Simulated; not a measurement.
# ZrS2: stress in a strained cell

Aim: deform ZrS2 (equal xx and yy strain of +1 %) and compute stress, forces and field gradients with LAPW, PAW and all-electron datasets made for the crystal.

Program: an electronic-structure code. Level of theory: DFT PBEsol, scalar-relativistic. These are calculated values, not measurements.

## Step 1: The structure to begin with

The structure is trigonal, space group P-3m1 (No. 164). The conventional cell has a = 3.630 Å, b = 3.630 Å, c = 5.850 Å, α = 90.00°, β = 90.00°, γ = 120.00°. Zr (site symmetry -3m) has 6 S at 2.55 Å as nearest neighbours. S (site symmetry 3m) is surrounded by 3 Zr at 2.55 Å.

Structure file:

```xyz
3
Lattice="3.6300 0.0000 0.0000 -1.8150 3.1437 0.0000 0.0000 0.0000 5.8500" Properties=species:S:1:pos:R:3 pbc="T T T"
Zr    0.0000    0.0000    0.0000
S     0.0000    2.0958    1.4578
S     1.8150    1.0479    4.3922
```

Atoms are numbered in the order of the input: Zr1, S2, S3.

## Step 2: After the deformation

Space group P-3m1 before, P-3m1 after.

## Step 3: LAPW, all electrons

Contents of input.yaml:

```yaml
crystal:
  lattice:
    - [3.666299031, 0.0, 0.0]
    - [-1.8331495155, 3.1751080986, 0.0]
    - [0.0, 0.0, 5.85]
  atoms:
    - { symbol: Zr, position: [0.0, 0.0, 0.0] }
    - { symbol: S, position: [0.3333333333, 0.6666666667, 0.2492] }
    - { symbol: S, position: [0.6666666667, 0.3333333333, 0.7508] }
kpoints:
  mp_grid: { grid: [10, 10, 5] }
  band_path:
    path:
      - [0.0, 0.0, 0.0]
      - [0.5, 0.0, 0.0]
      - [0.3333333333, 0.3333333333, 0.0]
      - [0.0, 0.0, 0.0]
      - [0.0, 0.0, 0.5]
      - [0.5, 0.0, 0.5]
      - [0.3333333333, 0.3333333333, 0.5]
      - [0.0, 0.0, 0.5]
      - [0.5, 0.0, 0.5]
    npoints: 5
scf:
  occupations: { method: fermi_dirac, width: 0.01 }
hamiltonian:
  xc: pbesol
  pseudopotentials: { kind: all_electron, lapw: { basis_error: 0.001 } }
output:
  forces: true
  stress: true
  eigenvalues: true
```

Command:

```console
$ dft run input.yaml --threads 1 --pin off --max-ram 6144MiB --backend cpu --events-out ev --progress --plain --runs-dir out
```

What it wrote (excerpt; [...] marks lines left out):

```text
LAPW: plane waves up to 7.564 Å⁻¹, error target 1.0e-3 eV per atom; small_component_spin mean_spin; S in spheres of 1.167 Å, 14 of its electrons in bands, Dirac shells []; Zr in spheres of 1.404 Å, 28 of its electrons in bands, Dirac shells []
[...]
Pseudopotentials: kind: all_electron
Pseudopotential: Zr, LAPW, valence charge 28, Koelling and Harmon's equation, gaussian nucleus
Pseudopotential: S, LAPW, valence charge 14, Koelling and Harmon's equation, gaussian nucleus
Functional definition: PBEsol
[...]
Crystal: 3 atoms, lattice volume = 68.099 Å³
Basis set: ecut = 217.98998699922828 eV, 525 PW (Γ), exchange–correlation at level 2
Bands: 34, of which v1, the nominal top of the filled ones, is band 28 counted from 1 (27 counted from 0)
Symmetry: 12 space group operations
Space group: P-3m1 (ITA 164), of the structure as read, at distance tolerance 4.1e-5 Å
k-points: 58 of 500
[...]
SCF iter   1: F=—  HF=-119568.433469 eV  |F-HF|=—  |Δ(HF+E_count)|=         —  Δρ=4.38e-2  dr2=1.93e0  ethr=3.45e-3  ⟨swp⟩=2.0  Hψ=12918  notcnv=0
[...]
the basis was enlarged: its passes take 178.2 KiB over the memory plan, 1 of 1 planned eigensolver slots
[...]
SCF iter   9: F=-119567.682183 eV  HF=-119567.682183 eV  |F-HF|=4.67e-8  |Δ(HF+E_count)|=   4.06e-7  Δρ=4.32e-6  dr2=2.07e-8  ethr=5.92e-10  ⟨swp⟩=3.0  Hψ=6292  notcnv=0
[...]
NSCF: frozen V_eff on 41 k-points
SCF converged after 9 iterations
Free energy (F): -119567.682183 eV
[...]
E sigma→0 (E₀):  -119567.682183 eV
Fermi energy:    8.577556 eV
[...]
--- Forces (eV/Å), atoms counted from 1 ---
  atom   1  Zr     0.00000000     0.00000000     0.00000000
  atom   2  S      0.00000000    -0.00000000    -0.26194707
  atom   3  S      0.00000000     0.00000000     0.26194707
[...]
--- Stress (GPa, compression-positive) ---
       -2.649603       0.000000       0.000000
        0.000000      -2.649603      -0.000000
        0.000000      -0.000000      -1.610435
  P = ⅓ Tr σ = -2.3032 GPa (-23.032 kbar)
--- Band table (eV; the first three rows and the last of 58) ---
[...]
```

Run time: 14 s. Hardware: 1 thread of Intel Xeon 6975P-C (Granite Rapids), shared host; peak memory 0.42 GiB.

Result: pressure -2.30 GPa; gap 0.75 eV, indirect from Γ to L; largest force 0.262 eV/Å.

## Step 4: PAW on the default files

Contents of input.yaml:

```yaml
crystal:
  lattice:
    - [3.666299031, 0.0, 0.0]
    - [-1.8331495155, 3.1751080986, 0.0]
    - [0.0, 0.0, 5.85]
  atoms:
    - { symbol: Zr, position: [0.0, 0.0, 0.0] }
    - { symbol: S, position: [0.3333333333, 0.6666666667, 0.2492] }
    - { symbol: S, position: [0.6666666667, 0.3333333333, 0.7508] }
kpoints:
  mp_grid: { grid: [10, 10, 5] }
scf:
  occupations: { method: fermi_dirac, width: 0.01 }
hamiltonian:
  xc: pbesol
  pseudopotentials: { kind: paw }
output:
  forces: true
  stress: true
  eigenvalues: true
  efg: { contact_densities: true }
  write_density: true
  write_potential: true
  elf: true
  volumetric_format: npy
```

Command:

```console
$ dft run input.yaml --threads 1 --pin off --max-ram 6144MiB --backend cpu --events-out ev --progress --plain --runs-dir out
```

What it wrote:

```text
Zr: output.efg is read without spin–orbit coupling, which moves field gradients at and beside such atoms by some per cent and up to a factor of two; PAW files take it under magnetization.noncollinear and magnetization.spin_orbit
Engine: dft
Pseudopotentials: kind: paw
Pseudopotential: Zr, paw, valence charge 12, recommended cutoff 420 eV (normal)
Pseudopotential: S, paw, valence charge 6, recommended cutoff 420 eV (normal)
[... 1 set-up line as earlier in the session ...]
  exchange = pbesol_x
  correlation = pbesol_c
Crystal: 3 atoms, lattice volume = 68.099 Å³
Basis set: ecut = 420 eV, 1327 PW (Γ), exchange–correlation on 50×50×80 points (8 copies of the dense FFT grid, shifted against one another)
Bands: 16, of which v1, the nominal top of the filled ones, is band 12 counted from 1 (11 counted from 0)
[... 2 set-up lines as earlier in the session ...]
k-points: 58 of 500
Non-local potential: Zr, projectors of the file, l = 0: 3, l = 1: 2, l = 2: 2, l = 3: 2
Non-local potential: S, projectors of the file, l = 0: 2, l = 1: 2, l = 2: 2
PAW form: soft (Blöchl's): semilocal exchange-correlation on the pseudo side does not see the compensation charge
PAW frozen core: Zr, regenerated for the run's functional, and the local potential with it (the file was generated under x = pbe(κ = 0.804, μ = 0.2195149727645171), c = pbe(β = 0.06672455060314922))
PAW frozen core: S, regenerated for the run's functional, and the local potential with it (the file was generated under x = pbe(κ = 0.804, μ = 0.2195149727645171), c = pbe(β = 0.06672455060314922))
PAW one-centre angular grid: Zr, 590 points (default); XC on 64 Gauss nodes
PAW one-centre angular grid: S, 110 points (default); XC on 64 Gauss nodes
Initial density: superposition of atomic densities (neutral atoms: chi_scale 0, normalization atom), corrected by the library's trained network
Initial wavefunctions: pseudopotential atomic-orbital guess
Functional: x = pbesol(κ = 0.804, μ = 0.12345679012345678), c = pbesol(β = 0.046)
SCF iter   1: F=—  HF=-5903.150044 eV  |F-HF|=—  |Δ(HF+E_count)|=         —  Δρ=5.42e-3  dr2=4.35e-2  ethr=1.77e-3  ⟨swp⟩=6.2  Hψ=5146  notcnv=0
preconditioner: auto → Resta (q_TF=auto, 2.293 Å⁻¹)  ε∞=6.5  [insulator: Δε(μ)=0.702 eV  Ē_g=7.679 eV  σ=0.010 eV  W_gap=1.00  n_scr=22 (ndim 8)  ℏωp=18.0 eV  f_vac=0.014  D(μ)=0.00/eV (n_scr^D=0)  ε∞_Penn≈6.5]
SCF iter   2: F=—  HF=-5903.141684 eV  |F-HF|=—  |Δ(HF+E_count)|=   8.36e-3  Δρ=1.70e-3  dr2=1.93e-3  ethr=1.81e-4  ⟨swp⟩=2.0  Hψ=1594  notcnv=0
SCF iter   3: F=—  HF=-5903.141523 eV  |F-HF|=—  |Δ(HF+E_count)|=   1.62e-4  Δρ=8.71e-4  dr2=5.33e-4  ethr=8.06e-6  ⟨swp⟩=3.0  Hψ=1553  notcnv=0
SCF iter   4: F=—  HF=-5903.141536 eV  |F-HF|=—  |Δ(HF+E_count)|=   1.35e-5  Δρ=1.29e-4  dr2=1.14e-5  ethr=2.22e-6  ⟨swp⟩=2.3  Hψ=1609  notcnv=0
SCF iter   5: F=—  HF=-5903.141597 eV  |F-HF|=—  |Δ(HF+E_count)|=   6.10e-5  Δρ=3.06e-5  dr2=9.03e-7  ethr=4.76e-8  ⟨swp⟩=2.2  Hψ=1365  notcnv=0
SCF iter   6: F=-5903.141599 eV  HF=-5903.141599 eV  |F-HF|=3.46e-8  |Δ(HF+E_count)|=   1.28e-6  Δρ=6.80e-6  dr2=6.06e-8  ethr=4.17e-10  ⟨swp⟩=10.0  Hψ=6861  notcnv=0
SCF 1 converged in 6 iterations: F = -5903.141599 eV  dr2 = 6.06e-8
SCF converged after 6 iterations
Free energy (F): -5903.141599 eV
Harris-Foulkes:  -5903.141599 eV  (|F-HF|=3.46e-8)
Internal energy: -5903.141599 eV  (E = F + TS)
E sigma→0 (E₀):  -5903.141599 eV
Fermi energy:    7.473443 eV
--- Per-component energies (eV) ---
  E_band       = -166.149643
  E_kinetic    = 545.120351
  E_local      = -1284.262368  (includes V_loc(G=0)·N_el)
  E_nonlocal   = 136.623150
  E_hartree    = 446.105909
  E_xc         = -352.967597
  E_vxc        = -365.340948  (∫ρ·V_xc dr)
  E_paw        = -4067.653426  (= ΣΔE_a)
  E_vpaw       = -90.507726  (= ΣTr[D̂ρ^β])
  E_aug_tail   = 0.000026  (compensation charges beyond the density's cutoff)
  E_ewald      = -1326.397261
  E_core_change = 0.289619  (= ΣΔE_core)
  E_smearing   = -0.000000  (= −TS)
  E_closure    = 0.000000  (closes the sum)
  Σ components = -5903.141599   (vs F -5903.141599, Δ=0.00e0)
--- Forces (eV/Å), atoms counted from 1 ---
  atom   1  Zr    -0.00000000     0.00000000     0.00000000
  atom   2  S     -0.00000000     0.00000000    -0.26388374
  atom   3  S      0.00000000    -0.00000000     0.26388374
  max |Σ_I F_I| component: 4.63e-17 eV/Å
--- Stress (GPa, compression-positive) ---
       -2.671065       0.000000       0.000000
        0.000000      -2.671065      -0.000000
        0.000000      -0.000000      -1.626518
  P = ⅓ Tr σ = -2.3229 GPa (-23.229 kbar)
--- PAW observables at the nuclei: V_zz in 10²¹ V/m², potentials from the cell's mean, atoms counted from 1 ---
  atom   1  Zr V_zz =    -1.182108   η = 0.0000   by run symmetry: allowed
            electrostatic potential = -5920.337652 V   contact ρ = 489714.694131 e/Å³
  atom   2  S  V_zz =    -0.000821   η = 0.0000   by run symmetry: allowed
            electrostatic potential = -1634.010279 V   contact ρ = 19701.396584 e/Å³
  atom   3  S  V_zz =    -0.000821   η = 0.0000   by run symmetry: allowed
            electrostatic potential = -1634.010279 V   contact ρ = 19701.396584 e/Å³
--- Band table (eV; the first three rows and the last of 58) ---
  k-point 0: bands = ["-41.8821", "-19.9761", "-19.8238", "-19.8238", "-5.7059", "-4.1829", "2.5079", "4.2269", "4.2269", "6.9228", "6.9228", "7.0817", "8.5230", "8.5230", "9.2603", "11.8266"]
  k-point 1: bands = ["-41.8821", "-19.9763", "-19.8238", "-19.8238", "-5.6242", "-4.3177", "2.8067", "4.2424", "4.2424", "6.4459", "6.8669", "6.8669", "8.5090", "8.5090", "9.4571", "11.9683"]
  k-point 2: bands = ["-41.8821", "-19.9767", "-19.8238", "-19.8238", "-5.4477", "-4.5759", "3.4985", "4.2684", "4.2684", "5.3843", "6.7789", "6.7789", "8.4858", "8.4858", "9.6083", "12.2136"]
  k-point 57: bands = ["-41.8606", "-20.0298", "-19.9782", "-19.9109", "-4.4490", "-4.3277", "3.3157", "3.4407", "4.0936", "4.8484", "5.2117", "5.3491", "9.1927", "9.6490", "10.0971", "12.1568"]
```

Run time: 4.3 s. Hardware: 1 thread of Intel Xeon 6975P-C (Granite Rapids), shared host; peak memory 0.43 GiB.

Result: pressure -2.32 GPa; gap on the k mesh 0.78 eV; largest force 0.264 eV/Å; Vzz Zr1 -1.18 (η = 0.00), S2 0 (by symmetry or below 0.004) (10²¹ V/m²).

Density in a lattice plane of the grid's cell (edges 3.67 and 5.85 Å, at 0.000 of the third edge), which holds Zr.

Ten even steps from '0' (0.01 e/Å³) to '9' (3.95 e/Å³):
```
9984100000001489
8742100000001247
2210000000000012
0000000000000000
0000000000000000
0000000000000000
0000000000000000
0000000000000000
0000000000000000
0000000000000000
0000000000000000
0000000000000000
0000000000000000
0000000000000000
0000000000000000
0000000000000000
2210000000000012
8742100000001247
9984100000001489
6995200000002599
```
Columns run along the first of these edges and rows up along the second, over one cell in 16 and 20 even steps from the bottom left corner. Atoms in the plane (fractional): Zr at (0.00, 0.00).

ELF in the same plane.

Values, 12 rows by 8 columns:
```
0.72 0.78 0.28 0.26 0.46 0.26 0.28 0.78
0.35 0.19 0.23 0.66 0.74 0.66 0.23 0.19
0.04 0.11 0.51 0.76 0.79 0.76 0.50 0.11
0.04 0.12 0.44 0.70 0.75 0.70 0.44 0.12
0.02 0.04 0.14 0.30 0.37 0.30 0.14 0.04
0.01 0.01 0.02 0.03 0.04 0.03 0.02 0.01
0.02 0.04 0.14 0.30 0.37 0.30 0.14 0.04
0.04 0.12 0.44 0.70 0.75 0.70 0.44 0.12
0.04 0.11 0.50 0.76 0.79 0.76 0.51 0.11
0.35 0.19 0.23 0.66 0.74 0.66 0.23 0.19
0.72 0.78 0.28 0.26 0.46 0.26 0.28 0.78
0.00 0.70 0.46 0.10 0.20 0.10 0.46 0.70
```
Columns run along the first of these edges and rows up along the second, over one cell in 8 and 12 even steps from the bottom left corner. Atoms in the plane (fractional): Zr at (0.00, 0.00).

Both are smooth fields of the valence electrons: close to the nuclei they are not physical.

The highest ELF values outside the cores: 0.91 beside S, off the lines to its neighbours, 0.9 Å from S.

## Step 5: All-electron PAW on datasets made for the crystal

Edit input.yaml of step 4 so:

```diff
@@ -15,3 +15,3 @@
   xc: pbesol
-  pseudopotentials: { kind: paw }
+  pseudopotentials: { kind: all_electron, datasets: crystal }
 output:
@@ -21,5 +21 @@
   efg: { contact_densities: true }
-  write_density: true
-  write_potential: true
-  elf: true
-  volumetric_format: npy
```

Command:

```console
$ dft run input.yaml --threads 1 --pin off --max-ram 6144MiB --backend cpu --events-out ev --progress --plain --runs-dir out
```

What it wrote:

```text
hamiltonian.pseudopotentials.datasets: crystal makes datasets for this crystal and solves the spheres of its atoms anew in each pass: cutoff 240.0 eV, the density's 960.0 eV; for an error of 0.50 meV an atom under PBE, 1.5 meV for the cell; an energy difference from a run of another recipe may be off by several times the error for the cell, under r2SCAN by more, where some 0.1 meV an atom stays at smaller errors; S in spheres of 1.201 Å, 6 of its electrons in bands; Zr in spheres of 1.365 Å, 12 of its electrons in bands
Zr: output.efg is read without spin–orbit coupling, which moves field gradients at and beside such atoms by some per cent and up to a factor of two; PAW files take it under magnetization.noncollinear and magnetization.spin_orbit
[... 2 set-up lines as earlier in the session ...]
Pseudopotential: Zr, paw, valence charge 12, recommended cutoff 240 eV (normal), Koelling and Harmon's equation, gaussian nucleus
Pseudopotential: S, paw, valence charge 6, recommended cutoff 240 eV (normal), Koelling and Harmon's equation, gaussian nucleus
[... 3 set-up lines as earlier in the session ...]
Crystal: 3 atoms, lattice volume = 68.099 Å³
Basis set: ecut = 240 eV, 579 PW (Γ), exchange–correlation on 40×40×60 points (8 copies of the dense FFT grid, shifted against one another)
Bands: 16, of which v1, the nominal top of the filled ones, is band 12 counted from 1 (11 counted from 0)
[... 2 set-up lines as earlier in the session ...]
k-points: 58 of 500
Non-local potential: Zr, projectors of the file, l = 0: 2, l = 1: 2, l = 2: 2
Non-local potential: S, projectors of the file, l = 0: 1, l = 1: 1, l = 2: 2
[... 1 set-up line as earlier in the session ...]
PAW one-centre angular grid: Zr, 590 points (default); XC on its mesh's 1889 points in the sphere
PAW one-centre angular grid: S, 110 points (default); XC on its mesh's 1943 points in the sphere
Initial density: superposition of atomic densities (neutral atoms: chi_scale 0, normalization atom)
[... 2 set-up lines as earlier in the session ...]
iter 1 solved again at ethr=1.13e-2 eV; its pass at ethr=1.00e-1 eV (dr2=2.72e0 eV) is discarded
SCF iter   1: F=—  HF=-119568.397286 eV  |F-HF|=—  |Δ(HF+E_count)|=         —  Δρ=4.96e-2  dr2=2.68e0  ethr=1.13e-2  ⟨swp⟩=2.4  Hψ=4884  notcnv=0
preconditioner: auto → Resta (q_TF=auto, 2.293 Å⁻¹)  ε∞=5.5  [insulator: Δε(μ)=1.632 eV  Ē_g=8.504 eV  σ=0.010 eV  W_gap=1.00  n_scr=22 (ndim 8)  ℏωp=18.0 eV  f_vac=0.000  D(μ)=0.00/eV (n_scr^D=0)  ε∞_Penn≈5.5]
SCF iter   2: F=—  HF=-119567.761095 eV  |F-HF|=—  |Δ(HF+E_count)|=   6.36e-1  Δρ=2.09e-2  dr2=4.02e-1  ethr=1.12e-2  ⟨swp⟩=3.0  Hψ=2005  notcnv=0  defer=2
SCF iter   3: F=—  HF=-119567.682706 eV  |F-HF|=—  |Δ(HF+E_count)|=   7.84e-2  Δρ=7.61e-3  dr2=4.10e-2  ethr=1.68e-3  ⟨swp⟩=3.6  Hψ=2527  notcnv=0  defer=6
iter 4 solved again at ethr=1.54e-5 eV; its pass at ethr=1.71e-4 eV (dr2=3.69e-3 eV) is discarded
SCF iter   4: F=—  HF=-119567.682824 eV  |F-HF|=—  |Δ(HF+E_count)|=   1.18e-4  Δρ=1.96e-3  dr2=3.98e-3  ethr=1.54e-5  ⟨swp⟩=3.1  Hψ=4814  notcnv=0  defer=15
SCF iter   5: F=—  HF=-119567.682896 eV  |F-HF|=—  |Δ(HF+E_count)|=   7.20e-5  Δρ=5.61e-4  dr2=3.69e-4  ethr=1.54e-5  ⟨swp⟩=3.2  Hψ=2127  notcnv=0  defer=9
SCF iter   6: F=—  HF=-119567.683143 eV  |F-HF|=—  |Δ(HF+E_count)|=   2.47e-4  Δρ=1.78e-4  dr2=3.19e-5  ethr=1.54e-6  ⟨swp⟩=3.2  Hψ=2046  notcnv=0  defer=10
SCF iter   7: F=—  HF=-119567.683183 eV  |F-HF|=—  |Δ(HF+E_count)|=   3.97e-5  Δρ=3.98e-5  dr2=1.32e-6  ethr=1.33e-7  ⟨swp⟩=3.1  Hψ=2074  notcnv=0  defer=6
SCF iter   8: F=—  HF=-119567.683185 eV  |F-HF|=—  |Δ(HF+E_count)|=   2.35e-6  Δρ=1.42e-5  dr2=2.43e-7  ethr=5.49e-9  ⟨swp⟩=3.2  Hψ=1985  notcnv=0  defer=2
SCF iter   9: F=-119567.683186 eV  HF=-119567.683186 eV  |F-HF|=1.10e-8  |Δ(HF+E_count)|=   3.58e-7  Δρ=2.89e-6  dr2=1.02e-8  ethr=1.01e-9  ⟨swp⟩=3.0  Hψ=1971  notcnv=0  defer=1
SCF 1 converged in 9 iterations: F = -119567.683177 eV  dr2 = 1.02e-8
  Residual-converged pass: ⟨swp⟩=4.1  Hψ=2423  notcnv=0  max |occ|·‖R‖ = 6.4e-6 eV (tolerance 6.5e-6 eV)  dr2=1.09e-8  dr2_onsite=2.26e-9  max |Δocc| = 1.1e-22
SCF converged after 9 iterations
Free energy (F): -119567.683177 eV
Harris-Foulkes:  -119567.683177 eV  (|F-HF|=1.10e-8)
Internal energy: -119567.683177 eV  (E = F + TS)
E sigma→0 (E₀):  -119567.683177 eV
Past the cutoff: the bands carry plane waves up to 1.75 times it, of which those up to 1.5 times it add -0.000275 eV an atom, each by itself; the spheres take 0.000166 eV an atom off the energy for waves past 1.75 times it
By the cutoff:   a pressure is off by up to 0.005 GPa (1.2 times the spheres' own share and the shells' term, over an atom's volume, and 0.004 GPa: a bound that held against runs at twice the plane waves)
Past the cutoffs: a stress includes 0.0015 GPa for waves and charges beyond them, in addition to the slope of what the spheres take
In the spheres:  the bands' charges fall short by 6.2e-7 e at most (sound up to 1e-3)
Fermi energy:    8.577480 eV
--- Per-component energies (eV) ---
  The terms above E_closure are by the made datasets' own strengths, without shells solved beside the bands.
--- Forces (eV/Å), atoms counted from 1 ---
  atom   1  Zr    -0.00000000     0.00000000     0.00000000
  atom   2  S     -0.00000000     0.00000000    -0.26198666
  atom   3  S      0.00000000    -0.00000000     0.26198666
  max |Σ_I F_I| component: 3.31e-32 eV/Å
--- Stress (GPa, compression-positive) ---
       -2.649914       0.000000       0.000000
        0.000000      -2.649914      -0.000000
        0.000000      -0.000000      -1.610252
  P = ⅓ Tr σ = -2.3034 GPa (-23.034 kbar)
--- PAW observables at the nuclei: V_zz in 10²¹ V/m², potentials from the cell's mean, atoms counted from 1 ---
  atom   1  Zr V_zz =    -1.151103   η = 0.0000   by run symmetry: allowed
            electrostatic potential = -5918.497802 V   contact ρ = 489777.000005 e/Å³
  atom   2  S  V_zz =    +0.001849   η = 0.0000   by run symmetry: allowed
            electrostatic potential = -1632.506591 V   contact ρ = 19719.332575 e/Å³
  atom   3  S  V_zz =    +0.001849   η = 0.0000   by run symmetry: allowed
            electrostatic potential = -1632.506591 V   contact ρ = 19719.332575 e/Å³
--- Band table (eV; the first three rows and the last of 58) ---
  k-point 0: bands = ["-40.7749", "-18.8700", "-18.7174", "-18.7174", "-4.6007", "-3.0783", "3.6120", "5.3319", "5.3319", "8.0266", "8.0266", "8.1854", "9.6285", "9.6285"]
  k-point 1: bands = ["-40.7749", "-18.8703", "-18.7174", "-18.7174", "-4.5190", "-3.2131", "3.9107", "5.3474", "5.3474", "7.5500", "7.9708", "7.9708", "9.6145", "9.6145"]
  k-point 2: bands = ["-40.7749", "-18.8707", "-18.7174", "-18.7174", "-4.3424", "-3.4715", "4.6020", "5.3733", "5.3733", "6.4892", "7.8827", "7.8827", "9.5913", "9.5913"]
  k-point 57: bands = ["-40.7534", "-18.9235", "-18.8719", "-18.8049", "-3.3439", "-3.2227", "4.4204", "4.5456", "5.1982", "5.9524", "6.3149", "6.4526", "10.2982", "10.7542"]
```

Wall time 8.2 s (1 thread of Intel Xeon 6975P-C (Granite Rapids), shared host); peak memory 0.53 GiB.

Read from it: pressure -2.30 GPa; gap on the k mesh 0.78 eV; largest force 0.262 eV/Å; Vzz Zr1 -1.15 (η = 0.00), S2 0 (by symmetry or below 0.004) (10²¹ V/m²).

## Step 6: Side by side

Stress (GPa, compression positive):

| method | xx | yy | zz | yz | xz | xy |
| --- | --- | --- | --- | --- | --- | --- |
| LAPW | -2.65 | -2.65 | -1.61 | 0.00 | 0.00 | 0.00 |
| PAW | -2.67 | -2.67 | -1.63 | 0.00 | 0.00 | 0.00 |
| crystal datasets | -2.65 | -2.65 | -1.61 | 0.00 | 0.00 | 0.00 |

Forces (eV/Å):

| atom | LAPW x | LAPW y | LAPW z | PAW x | PAW y | PAW z | crystal datasets x | crystal datasets y | crystal datasets z |
| --- | --- | --- | --- | --- | --- | --- | --- | --- | --- |
| Zr1 | 0.000 | 0.000 | 0.000 | 0.000 | 0.000 | 0.000 | 0.000 | 0.000 | 0.000 |
| S2 | 0.000 | 0.000 | -0.262 | 0.000 | 0.000 | -0.264 | 0.000 | 0.000 | -0.262 |
| S3 | 0.000 | 0.000 | 0.262 | 0.000 | 0.000 | 0.264 | 0.000 | 0.000 | 0.262 |

| method | pressure (GPa) | gap on the k mesh (eV) | largest force (eV/Å) | Vzz Zr1 (10²¹ V/m²) | SCF cycles, all passes |
| --- | --- | --- | --- | --- | --- |
| LAPW | -2.30 | 0.78 | 0.262 | – | 9 |
| PAW | -2.32 | 0.78 | 0.264 | -1.18 | 6 |
| crystal datasets | -2.30 | 0.78 | 0.262 | -1.15 | 9 |

## Step 7: Summary of results

| quantity | value |
| --- | --- |
| pressure | LAPW -2.30, PAW -2.32, crystal datasets -2.30 GPa |
| largest shear or deviatoric stress (LAPW) | 0.69 GPa |

In words: The largest part of the stress beyond the pressure is 0.69 GPa in size, in the zz component; the atoms are carried along and not relaxed. No run of the undeformed cell stands beside it, so the pressure holds what the given cell had before the change. PAW: stress within 0.02 GPa of LAPW, forces within 2 meV/Å. Crystal datasets: stress within 0.01 GPa of LAPW, forces within 1 meV/Å.
